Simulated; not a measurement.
# Y2C: lattice vibrations and screening, part 3 of 4

The task, for Y2C: relax the cell, relax to small forces and stress, get the zone-centre modes and read the electric field gradients at the nuclei.

DFT PBEsol, scalar-relativistic, plane waves, PAW.

## (4) Tight relaxation for the response runs, with the smearing for a metal

The response runs start from a cell at rest, found with their own mesh and filling of the bands.

input.yaml reads:

```yaml
crystal:
  lattice:
    - [1.7809354793, 1.0282235784, 6.0910454184]
    - [-1.7809354793, 1.0282235784, 6.0910454184]
    - [0.0, -2.0564471568, 6.0910454184]
  atoms:
    - { symbol: "Y", position: [0.2601766416, 0.2601766416, 0.2601766416] }
    - { symbol: "Y", position: [0.7398233584, 0.7398233584, 0.7398233584] }
    - { symbol: C, position: [0.0, 0.0, 0.0] }
basis:
  ecutwfc: 420
kpoints:
  mp_grid: { grid: [15, 15, 15] }
hamiltonian:
  xc: pbesol
scf:
  occupations: { method: fermi_dirac, width: 0.15 }
output:
  forces: true
  stress: true
  eigenvalues: true
relax:
  adjacent_minimum: "off"
  f_tol: 0.001
  max_steps: 60
  cell: { stress_tol: 0.01 }
```

The run is started by

```
$ dft run input.yaml --threads 1 --pin off --max-ram 2560MiB --backend cpu --events-out ev --progress --plain --runs-dir out
```

What it wrote:

```text
Warning: RAYON_NUM_THREADS=1 ignored (pool sized by the plan → 1); use --threads N
basis.fft_grid_basis auto: the FFT boxes are laid along the combinations [[1, 0, -1], [0, 1, -1], [0, 0, 1]] of the cell's own vectors, 3.562, 3.562 and 6.429 Å long. The dense box has 24×24×45 points. Along the cell's own vectors, as sized, it would have 45×45×45, 3.52 times as many. Of the 12 symmetry operations that the crystal satisfies within crystal.symmetry.tolerance (time reversal apart; of a slab, those that keep its plane) the dense box along the cell's own vectors carries 12, and the one as laid loses 8 of those. basis.fft_grid_basis: typed keeps the cell's own vectors: state it where this run's energies or levels are differenced outside the engine with another run's, or held beside a run that keeps those vectors.
band count auto-derived: 18 (N_el = 26.0; filled up to band 13; 17 by the electrons, moments and atoms)
Engine: dft, x86_64-unknown-linux-gnu
Pseudopotentials: kind: paw
Pseudopotential: Y, paw, valence charge 11, recommended cutoff 420 eV (normal), Y.paw
Pseudopotential: C, paw, valence charge 4, recommended cutoff 420 eV (normal), C.paw
Functional definition: PBEsol
  exchange = pbesol_x
  correlation = pbesol_c
Crystal: 3 atoms, lattice volume = 66.924 Å³
Basis set: ecut = 420 eV, 1293 PW (Γ), FFT grids on a1−a3, a2−a3, a3, exchange–correlation on 48×48×90 points (8 copies of the dense FFT grid, shifted against one another)
Bands: 18, of which v1, the nominal top of the filled ones, is band 13 counted from 1 (12 counted from 0)
Symmetry: 12 space group operations
Space group: R-3m (ITA 166), of the structure as read, at distance tolerance 4.1e-5 Å
k-points: 344 of 3375
Non-local potential: Y, projectors of the file, l = 0: 3, l = 1: 2, l = 2: 2, l = 3: 1
Non-local potential: C, projectors of the file, l = 0: 2, l = 1: 2, l = 2: 1
PAW form: soft (Blöchl's): semilocal exchange-correlation on the pseudo side does not see the compensation charge
PAW frozen core: Y, regenerated for the run's functional, and the local potential with it (the file was generated under x = pbe(κ = 0.804, μ = 0.2195149727645171), c = pbe(β = 0.06672455060314922))
PAW frozen core: C, regenerated for the run's functional, and the local potential with it (the file was generated under x = pbe(κ = 0.804, μ = 0.2195149727645171), c = pbe(β = 0.06672455060314922))
PAW one-centre angular grid: Y, 590 points (default); XC on 64 Gauss nodes
PAW one-centre angular grid: C, 110 points (default); XC on 64 Gauss nodes
Initial density: superposition of atomic densities (neutral atoms: chi_scale 0, normalization atom), corrected by the library's trained network
Initial wavefunctions: pseudopotential atomic-orbital guess
Functional: x = pbesol(κ = 0.804, μ = 0.12345679012345678), c = pbesol(β = 0.046)
SCF iter   1: F=—  HF=-7837.929950 eV  |F-HF|=—  |Δ(HF+E_count)|=         —  Δρ=7.82e-3  dr2=6.04e-2  ethr=1.77e-3  ⟨swp⟩=4.8  Hψ=27230  notcnv=0
preconditioner: auto → Kerker (q_TF=auto, 2.331 Å⁻¹)  [metal: Δε(μ)=0.005 eV  Ē_g=5.470 eV  σ=0.150 eV  W_gap=0.01  n_scr=16 (ndim 8)  ℏωp=14.4 eV  f_vac=0.000  D(μ)=2.56/eV (n_scr^D=22)]
SCF iter   2: F=—  HF=-7837.916244 eV  |F-HF|=—  |Δ(HF+E_count)|=   1.37e-2  Δρ=1.64e-3  dr2=2.87e-3  ethr=2.32e-4  ⟨swp⟩=1.7  Hψ=9456  notcnv=0
SCF iter   3: F=—  HF=-7837.916135 eV  |F-HF|=—  |Δ(HF+E_count)|=   1.09e-4  Δρ=8.92e-4  dr2=1.23e-3  ethr=1.10e-5  ⟨swp⟩=1.0  Hψ=6201  notcnv=0
SCF iter   4: F=—  HF=-7837.915988 eV  |F-HF|=—  |Δ(HF+E_count)|=   1.47e-4  Δρ=1.18e-4  dr2=4.33e-5  ethr=4.75e-6  ⟨swp⟩=2.1  Hψ=7314  notcnv=0
SCF iter   5: F=—  HF=-7837.915980 eV  |F-HF|=—  |Δ(HF+E_count)|=   8.10e-6  Δρ=2.20e-5  dr2=7.45e-7  ethr=1.66e-7  ⟨swp⟩=2.3  Hψ=8086  notcnv=0
SCF iter   6: F=-7837.915980 eV  HF=-7837.915980 eV  |F-HF|=1.11e-8  |Δ(HF+E_count)|=   5.63e-8  Δρ=7.74e-6  dr2=4.59e-8  ethr=3.85e-10  ⟨swp⟩=5.3  Hψ=26419  notcnv=0
SCF 1 converged in 6 iterations: F = -7837.915980 eV  dr2 = 4.59e-8
relax step   1: F+E_penalty+E_count = -7837.91597975 eV  Δ(F+E_penalty+E_count) = +0.000e0 eV  max|allowed force component| = 5.256e-2 eV/Å  Δτ_max = 0.0000 Å  P = -0.008 GPa  Ω = 66.924 Å³  (6 SCF iters, dr2 threshold 1.00e-7 eV, accepted)
Crystal: 3 atoms, lattice volume = 67.740 Å³
Basis set: ecut = 420 eV, 1299 PW (Γ), FFT grids on a1−a3, a2−a3, a3, exchange–correlation on 48×48×90 points (8 copies of the dense FFT grid, shifted against one another)
Initial density: handed on by an earlier stage of this run
Initial wavefunctions: those handed on with the density
iter 1 solved again at ethr=7.22e-5 eV; its pass at ethr=3.10e-3 eV (dr2=1.88e-2 eV) is discarded
SCF iter   1: F=—  HF=-7837.906415 eV  |F-HF|=—  |Δ(HF+E_count)|=         —  Δρ=2.99e-3  dr2=1.87e-2  ethr=7.22e-5  ⟨swp⟩=1.1  Hψ=37676  notcnv=0
preconditioner: auto → Kerker (q_TF=auto, 2.326 Å⁻¹)  [metal: Δε(μ)=0.005 eV  Ē_g=5.587 eV  σ=0.150 eV  W_gap=0.01  n_scr=16 (ndim 8)  ℏωp=14.3 eV  f_vac=0.000  D(μ)=2.69/eV (n_scr^D=28)]
SCF iter   2: F=—  HF=-7837.904000 eV  |F-HF|=—  |Δ(HF+E_count)|=   2.42e-3  Δρ=1.41e-3  dr2=5.07e-3  ethr=7.18e-5  ⟨swp⟩=1.2  Hψ=6272  notcnv=0
SCF iter   3: F=—  HF=-7837.903016 eV  |F-HF|=—  |Δ(HF+E_count)|=   9.84e-4  Δρ=5.14e-4  dr2=9.34e-4  ethr=1.95e-5  ⟨swp⟩=1.7  Hψ=7032  notcnv=0
SCF iter   4: F=—  HF=-7837.902834 eV  |F-HF|=—  |Δ(HF+E_count)|=   1.82e-4  Δρ=1.65e-4  dr2=2.21e-5  ethr=3.59e-6  ⟨swp⟩=2.0  Hψ=7671  notcnv=0
SCF iter   5: F=—  HF=-7837.902824 eV  |F-HF|=—  |Δ(HF+E_count)|=   1.03e-5  Δρ=3.03e-5  dr2=5.35e-7  ethr=8.51e-8  ⟨swp⟩=2.0  Hψ=7942  notcnv=0
SCF iter   6: F=-7837.902824 eV  HF=-7837.902824 eV  |F-HF|=7.77e-9  |Δ(HF+E_count)|=   2.38e-8  Δρ=5.19e-6  dr2=2.04e-8  ethr=1.15e-9  ⟨swp⟩=5.1  Hψ=25656  notcnv=0
SCF 2 converged in 6 iterations: F = -7837.902824 eV  dr2 = 2.04e-8
relax step   2: F+E_penalty+E_count = -7837.90282388 eV  Δ(F+E_penalty+E_count) = +1.316e-2 eV  max|allowed force component| = 4.130e-1 eV/Å  Δτ_max = 0.0296 Å  P = +0.261 GPa  Ω = 67.740 Å³  energy of the carried Pulay correction = -3.678e-4 eV  (6 SCF iters, dr2 threshold 3.00e-7 eV, rejected (line search))
Crystal: 3 atoms, lattice volume = 66.875 Å³
iter 1 solved again at ethr=5.85e-5 eV; its pass at ethr=3.10e-3 eV (dr2=1.52e-2 eV) is discarded
SCF iter   1: F=—  HF=-7837.919409 eV  |F-HF|=—  |Δ(HF+E_count)|=         —  Δρ=2.78e-3  dr2=1.50e-2  ethr=5.85e-5  ⟨swp⟩=1.0  Hψ=38295  notcnv=0
preconditioner: auto → Kerker (q_TF=auto, 2.331 Å⁻¹)  [metal: Δε(μ)=0.005 eV  Ē_g=5.505 eV  σ=0.150 eV  W_gap=0.01  n_scr=16 (ndim 8)  ℏωp=14.4 eV  f_vac=0.000  D(μ)=2.50/eV (n_scr^D=22)]
SCF iter   2: F=—  HF=-7837.917423 eV  |F-HF|=—  |Δ(HF+E_count)|=   1.99e-3  Δρ=1.32e-3  dr2=4.02e-3  ethr=5.78e-5  ⟨swp⟩=1.2  Hψ=6300  notcnv=0
SCF iter   3: F=—  HF=-7837.916635 eV  |F-HF|=—  |Δ(HF+E_count)|=   7.88e-4  Δρ=4.69e-4  dr2=7.96e-4  ethr=1.55e-5  ⟨swp⟩=1.6  Hψ=7097  notcnv=0
SCF iter   4: F=—  HF=-7837.916480 eV  |F-HF|=—  |Δ(HF+E_count)|=   1.56e-4  Δρ=1.62e-4  dr2=2.19e-5  ethr=3.06e-6  ⟨swp⟩=2.0  Hψ=7472  notcnv=0
SCF iter   5: F=—  HF=-7837.916473 eV  |F-HF|=—  |Δ(HF+E_count)|=   6.50e-6  Δρ=2.95e-5  dr2=5.97e-7  ethr=8.43e-8  ⟨swp⟩=2.0  Hψ=8013  notcnv=0
SCF iter   6: F=—  HF=-7837.916473 eV  |F-HF|=—  |Δ(HF+E_count)|=   1.29e-7  Δρ=5.84e-6  dr2=2.59e-8  ethr=2.30e-9  ⟨swp⟩=2.0  Hψ=8028  notcnv=0
SCF iter   7: F=—  HF=-7837.916473 eV  |F-HF|=—  |Δ(HF+E_count)|=   1.32e-9  Δρ=1.02e-6  dr2=6.90e-10  ethr=9.95e-11  ⟨swp⟩=2.0  Hψ=8018  notcnv=0
SCF iter   8: F=—  HF=-7837.916473 eV  |F-HF|=—  |Δ(HF+E_count)|=  2.03e-10  Δρ=2.23e-7  dr2=4.84e-11  ethr=2.65e-12  ⟨swp⟩=2.4  Hψ=8803  notcnv=0
SCF iter   9: F=-7837.916473 eV  HF=-7837.916473 eV  |F-HF|=0.00e0  |Δ(HF+E_count)|=  2.73e-12  Δρ=3.46e-8  dr2=9.50e-13  ethr=1.00e-12  ⟨swp⟩=4.0  Hψ=24819  notcnv=0
SCF 3 converged in 9 iterations: F = -7837.916473 eV  dr2 = 9.50e-13
relax step   3: F+E_penalty+E_count = -7837.91647288 eV  Δ(F+E_penalty+E_count) = -4.931e-4 eV  max|allowed force component| = 5.353e-3 eV/Å  Δτ_max = 0.0005 Å  P = +0.100 GPa  Ω = 66.875 Å³  energy of the carried Pulay correction = +2.214e-5 eV  (9 SCF iters, accepted)
iter 1 solved again at ethr=7.87e-8 eV; its pass at ethr=3.10e-3 eV (dr2=2.05e-5 eV) is discarded
SCF iter   1: F=—  HF=-7837.916475 eV  |F-HF|=—  |Δ(HF+E_count)|=         —  Δρ=1.06e-4  dr2=1.97e-5  ethr=7.87e-8  ⟨swp⟩=1.0  Hψ=32310  notcnv=0
preconditioner: auto → Kerker (q_TF=auto, 2.331 Å⁻¹)  [metal: Δε(μ)=0.002 eV  Ē_g=5.534 eV  σ=0.150 eV  W_gap=0.00  n_scr=16 (ndim 8)  ℏωp=14.4 eV  f_vac=0.000  D(μ)=2.52/eV (n_scr^D=22)]
SCF iter   2: F=—  HF=-7837.916470 eV  |F-HF|=—  |Δ(HF+E_count)|=   4.72e-6  Δρ=2.84e-5  dr2=2.64e-6  ethr=7.59e-8  ⟨swp⟩=2.0  Hψ=7691  notcnv=0
SCF iter   3: F=—  HF=-7837.916470 eV  |F-HF|=—  |Δ(HF+E_count)|=   3.70e-7  Δρ=1.64e-5  dr2=8.48e-7  ethr=1.02e-8  ⟨swp⟩=1.0  Hψ=6192  notcnv=0
SCF iter   4: F=-7837.916470 eV  HF=-7837.916470 eV  |F-HF|=1.62e-9  |Δ(HF+E_count)|=   1.90e-7  Δρ=2.42e-6  dr2=4.12e-9  ethr=1.87e-10  ⟨swp⟩=3.2  Hψ=23604  notcnv=0
SCF 4 converged in 4 iterations: F = -7837.916470 eV  dr2 = 4.12e-9
relax step   4: F+E_penalty+E_count = -7837.91646989 eV  Δ(F+E_penalty+E_count) = +2.996e-6 eV  max|allowed force component| = 1.426e-3 eV/Å  Δτ_max = 0.0001 Å  P = +0.033 GPa  Ω = 66.924 Å³  energy of the carried Pulay correction = -2.727e-7 eV  (4 SCF iters, dr2 threshold 4.87e-8 eV, accepted)
Crystal: 3 atoms, lattice volume = 66.997 Å³
iter 1 solved again at ethr=2.85e-8 eV; its pass at ethr=3.10e-3 eV (dr2=7.41e-6 eV) is discarded
SCF iter   1: F=—  HF=-7837.916451 eV  |F-HF|=—  |Δ(HF+E_count)|=         —  Δρ=1.14e-4  dr2=9.41e-6  ethr=2.85e-8  ⟨swp⟩=3.1  Hψ=39724  notcnv=0
preconditioner: auto → Kerker (q_TF=auto, 2.330 Å⁻¹)  [metal: Δε(μ)=0.003 eV  Ē_g=5.536 eV  σ=0.150 eV  W_gap=0.01  n_scr=16 (ndim 8)  ℏωp=14.3 eV  f_vac=0.000  D(μ)=2.52/eV (n_scr^D=22)]
SCF iter   2: F=—  HF=-7837.916448 eV  |F-HF|=—  |Δ(HF+E_count)|=   2.84e-6  Δρ=6.16e-5  dr2=3.27e-6  ethr=2.85e-8  ⟨swp⟩=1.0  Hψ=6192  notcnv=0
SCF iter   3: F=—  HF=-7837.916448 eV  |F-HF|=—  |Δ(HF+E_count)|=   5.85e-7  Δρ=7.11e-6  dr2=1.07e-7  ethr=1.26e-8  ⟨swp⟩=2.7  Hψ=10332  notcnv=0
SCF iter   4: F=-7837.916448 eV  HF=-7837.916448 eV  |F-HF|=6.05e-9  |Δ(HF+E_count)|=   1.57e-8  Δρ=3.53e-6  dr2=9.94e-9  ethr=5.40e-11  ⟨swp⟩=4.3  Hψ=20099  notcnv=0
SCF 5 converged in 4 iterations: F = -7837.916448 eV  dr2 = 9.94e-9
relax step   5: F+E_penalty+E_count = -7837.91644784 eV  Δ(F+E_penalty+E_count) = +2.205e-5 eV  max|allowed force component| = 5.365e-3 eV/Å  Δτ_max = 0.0015 Å  P = -0.001 GPa  Ω = 66.997 Å³  energy of the carried Pulay correction = -3.315e-5 eV  (4 SCF iters, dr2 threshold 1.40e-8 eV, accepted)
Crystal: 3 atoms, lattice volume = 66.978 Å³
iter 1 solved again at ethr=1.37e-8 eV; its pass at ethr=3.10e-3 eV (dr2=3.57e-6 eV) is discarded
SCF iter   1: F=—  HF=-7837.916462 eV  |F-HF|=—  |Δ(HF+E_count)|=         —  Δρ=5.22e-5  dr2=3.84e-6  ethr=1.37e-8  ⟨swp⟩=2.0  Hψ=36931  notcnv=0
preconditioner: auto → Kerker (q_TF=auto, 2.330 Å⁻¹)  [metal: Δε(μ)=0.001 eV  Ē_g=5.535 eV  σ=0.150 eV  W_gap=0.00  n_scr=16 (ndim 8)  ℏωp=14.3 eV  f_vac=0.000  D(μ)=2.52/eV (n_scr^D=22)]
SCF iter   2: F=—  HF=-7837.916460 eV  |F-HF|=—  |Δ(HF+E_count)|=   2.43e-6  Δρ=2.44e-5  dr2=9.22e-7  ethr=1.37e-8  ⟨swp⟩=1.8  Hψ=6854  notcnv=0
SCF iter   3: F=—  HF=-7837.916460 eV  |F-HF|=—  |Δ(HF+E_count)|=   6.87e-8  Δρ=9.12e-6  dr2=2.24e-7  ethr=3.55e-9  ⟨swp⟩=1.8  Hψ=7204  notcnv=0
SCF iter   4: F=—  HF=-7837.916460 eV  |F-HF|=—  |Δ(HF+E_count)|=   4.31e-8  Δρ=2.66e-6  dr2=8.06e-9  ethr=8.61e-10  ⟨swp⟩=2.0  Hψ=7674  notcnv=0
SCF iter   5: F=-7837.916460 eV  HF=-7837.916460 eV  |F-HF|=1.06e-10  |Δ(HF+E_count)|=   2.55e-9  Δρ=6.90e-7  dr2=2.56e-10  ethr=6.92e-12  ⟨swp⟩=4.1  Hψ=19836  notcnv=0
SCF 6 converged in 5 iterations: F = -7837.916460 eV  dr2 = 2.56e-10
relax step   6: F+E_penalty+E_count = -7837.91645980 eV  Δ(F+E_penalty+E_count) = -1.197e-5 eV  max|allowed force component| = 4.546e-5 eV/Å  Δτ_max = 0.0006 Å  P = -0.000 GPa  Ω = 66.978 Å³  energy of the carried Pulay correction = -2.446e-5 eV  (5 SCF iters, dr2 threshold 1.80e-9 eV, accepted)
Initial wavefunctions: pseudopotential atomic-orbital guess (no wavefunctions were taken with the density)
iter 1 solved again at ethr=4.31e-7 eV; its pass at ethr=3.10e-3 eV (dr2=1.12e-4 eV) is discarded
SCF iter   1: F=—  HF=-7837.916490 eV  |F-HF|=—  |Δ(HF+E_count)|=         —  Δρ=7.37e-6  dr2=6.02e-9  ethr=4.31e-7  ⟨swp⟩=3.0  Hψ=41829  notcnv=0
eigensolver tolerance schedule: the retry pair's looser diagonalisation over-reported the residual by 18629.72 of it (diagonalisation noise at an unbounded share of the residual, at the tolerance the schedule requests for it); recorded, not acted on — ethr = c·dr2/N_el stays at c = 1.0e-1
SCF iter   2: F=—  HF=-7837.916489 eV  |F-HF|=—  |Δ(HF+E_count)|=   1.09e-6  Δρ=3.81e-6  dr2=1.48e-9  ethr=2.31e-11  ⟨swp⟩=3.0  Hψ=13920  notcnv=0
SCF iter   3: F=—  HF=-7837.916489 eV  |F-HF|=—  |Δ(HF+E_count)|=   1.95e-9  Δρ=1.91e-6  dr2=3.30e-10  ethr=5.68e-12  ⟨swp⟩=2.0  Hψ=7575  notcnv=0
SCF iter   4: F=—  HF=-7837.916489 eV  |F-HF|=—  |Δ(HF+E_count)|=  7.39e-10  Δρ=1.80e-7  dr2=1.37e-11  ethr=1.27e-12  ⟨swp⟩=3.0  Hψ=11576  notcnv=0
SCF iter   5: F=—  HF=-7837.916489 eV  |F-HF|=—  |Δ(HF+E_count)|=  1.82e-12  Δρ=6.43e-8  dr2=3.42e-12  ethr=1.00e-12  ⟨swp⟩=1.0  Hψ=6192  notcnv=0
SCF iter   6: F=-7837.916489 eV  HF=-7837.916489 eV  |F-HF|=2.73e-12  |Δ(HF+E_count)|=  1.82e-12  Δρ=1.55e-8  dr2=2.08e-13  ethr=1.00e-12  ⟨swp⟩=4.2  Hψ=20942  notcnv=0
SCF 7 converged in 6 iterations: F = -7837.916489 eV  dr2 = 2.08e-13
relax step   7: F+E_penalty+E_count = -7837.91648926 eV  Δ(F+E_penalty+E_count) = -2.946e-5 eV  max|allowed force component| = 4.860e-5 eV/Å  Δτ_max = 0.0000 Å  P = +0.000 GPa  Ω = 66.978 Å³  stress off target by 3.46e-3 GPa  SCF on the basis re-selected at this cell (its energy is not comparable with the rows above)  (6 SCF iters)
basis re-selected at this cell: Δ(F+E_penalty+E_count) = -2.946e-5 eV, ΔP = +0.001 GPa vs the last step (what re-selecting the basis moved, of the pressure what is left beyond the Pulay correction that the steps carried, after the strain that the cell walked since its last selection, with what the two solves' SCF thresholds leave and, on support functions, any second-order correction that the steps lacked; it is no measure of the basis error at this ecutwfc). This SCF's stress stands 3.46e-3 GPa from its target on what of the cell is left free (relax.cell.stress_tol is 1.00e-2 GPa) and its largest allowed force component is 4.86e-5 eV/Å (relax.f_tol is 1.00e-3 eV/Å): within both
SCF converged after 6 iterations
Free energy (F): -7837.916489 eV
Harris-Foulkes:  -7837.916489 eV  (|F-HF|=2.73e-12)
Internal energy: -7837.735288 eV  (E = F + TS)
E sigma→0 (E₀):  -7837.825889 eV
Entropy (-TS):   -0.181201 eV (-60.400 meV/atom)
Fermi energy:    9.811955 eV
--- Per-component energies (eV) ---
  E_band       = -204.461442
  E_kinetic    = 699.343032
  E_local      = -1422.160909  (includes V_loc(G=0)·N_el)
  E_nonlocal   = 129.646903
  E_hartree    = 480.600326
  E_xc         = -392.321502
  E_vxc        = -457.255304  (∫ρ·V_xc dr)
  E_paw        = -5641.602298  (= ΣΔE_a)
  E_vpaw       = -115.235825  (= ΣTr[D̂ρ^β])
  E_aug_tail   = 0.000010  (compensation charges beyond the density's cutoff)
  E_ewald      = -1691.559496
  E_core_change = 0.318646  (= ΣΔE_core)
  E_smearing   = -0.181201  (= −TS)
  E_closure    = 0.000000  (closes the sum)
  Σ components = -7837.916489   (vs F -7837.916489, Δ=0.00e0)
--- Forces (eV/Å), atoms counted from 1 ---
  atom   1  Y      0.00000000     0.00000000    -0.00004860
  atom   2  Y      0.00000000    -0.00000000     0.00004860
  atom   3  C      0.00000000     0.00000000     0.00000000
  max |Σ_I F_I| component: 6.78e-21 eV/Å
--- Stress (GPa, compression-positive) ---
        0.002233       0.000000      -0.000000
        0.000000       0.002233      -0.000000
       -0.000000      -0.000000      -0.003458
  P = ⅓ Tr σ = 0.0003 GPa (0.003 kbar)
--- Band table (eV; the first three rows and the last of 344) ---
  k-point 0: bands = ["-31.9912", "-31.9059", "-12.4415", "-11.8353", "-11.8353", "-11.7566", "-11.7566", "-11.7535", "0.6196", "6.3190", "7.8741", "8.4257", "8.4257", "11.9509", "11.9673", "11.9673", "13.8305", "13.8305"]
  k-point 1: bands = ["-31.9882", "-31.9046", "-12.4329", "-11.8640", "-11.8426", "-11.7791", "-11.7598", "-11.7520", "0.6609", "6.4067", "7.6607", "8.4473", "8.6237", "11.7847", "11.9986", "12.0310", "13.2094", "13.7863"]
  k-point 2: bands = ["-31.9794", "-31.9009", "-12.4091", "-11.9381", "-11.8629", "-11.8405", "-11.7695", "-11.7550", "0.7725", "6.6561", "7.3523", "8.5020", "8.8778", "11.3513", "12.1382", "12.2124", "12.5254", "13.7707"]
  k-point 343: bands = ["-31.9797", "-31.9133", "-12.3261", "-11.9037", "-11.8352", "-11.8297", "-11.7825", "-11.7675", "0.7809", "5.8704", "8.3534", "8.4953", "9.0381", "10.8582", "11.8670", "12.2405", "13.3101", "13.5223"]
--- Relaxed structure (6 steps of the walk, 5 accepted, 1 SCFs on fresh bases) ---
  F+E_penalty+E_count = -7837.91648926 eV   max|allowed force component| = 4.860e-5 eV/Å   (the final SCF, on the basis selected at the relaxed cell)
  cell:  # Å, volume = 66.9775 Å³
    - [1.784158418244389, 1.0300843430503346, 6.073954292572994]
    - [-1.784158418244389, 1.0300843430503346, 6.073954292572994]
    - [-7.943074604914932e-37, -2.060168686100669, 6.073954292572994]
  atoms:
    - { symbol: Y, position: [0.2602534017718227, 0.2602534017718227, 0.2602534017718227] }
    - { symbol: Y, position: [0.7397465982281773, 0.7397465982281773, 0.7397465982281773] }
    - { symbol: C, position: [9.888853208189438e-21, 9.888853208189451e-21, 9.888853208189445e-21] }
```

Wall time 2.4 min (1 thread of an x86-64 CPU, shared host); peak memory 0.65 GiB.

Step by step:

| step | energy from step 1 (eV/cell) | largest force component (eV/Å) | pressure (GPa) | volume (Å³) |
| --- | --- | --- | --- | --- |
| 1 | 0.0000 | 0.0526 | -0.01 | 66.92 |
| 2 | 0.0132 | 0.4130 | 0.26 | 67.74 |
| 3 | -0.0005 | 0.0054 | 0.10 | 66.87 |
| 4 | -0.0005 | 0.0014 | 0.03 | 66.92 |
| 5 | -0.0005 | 0.0054 | 0.00 | 67.00 |
| 6 | -0.0005 | 0.0000 | 0.00 | 66.98 |
| 7 | -0.0005 | 0.0000 | 0.00 | 66.98 |

Step 1 is the start. Step 7 repeats the geometry before it on a plane-wave basis chosen anew for that cell, so its energy need not be comparable with the rows above. Step 2 was tried and not accepted.

Lengths and angles in the start's conventional setting:

|  | before | after | change |
| --- | --- | --- | --- |
| a (Å) | 3.562 | 3.568 | +0.2 % |
| b (Å) | 3.562 | 3.568 | +0.2 % |
| c (Å) | 18.273 | 18.222 | -0.3 % |
| volume (Å³/atom) | 22.31 | 22.33 | +0.1 % |
| shortest distance (Å) | 2.453 | 2.453 | 0.0 % |
| space group (0.01 Å) | R-3m | R-3m | same |

Forces and stress were held to the start's 12 operations: a distortion of lower symmetry was not tested.

(Continued in part 4 of 4.)
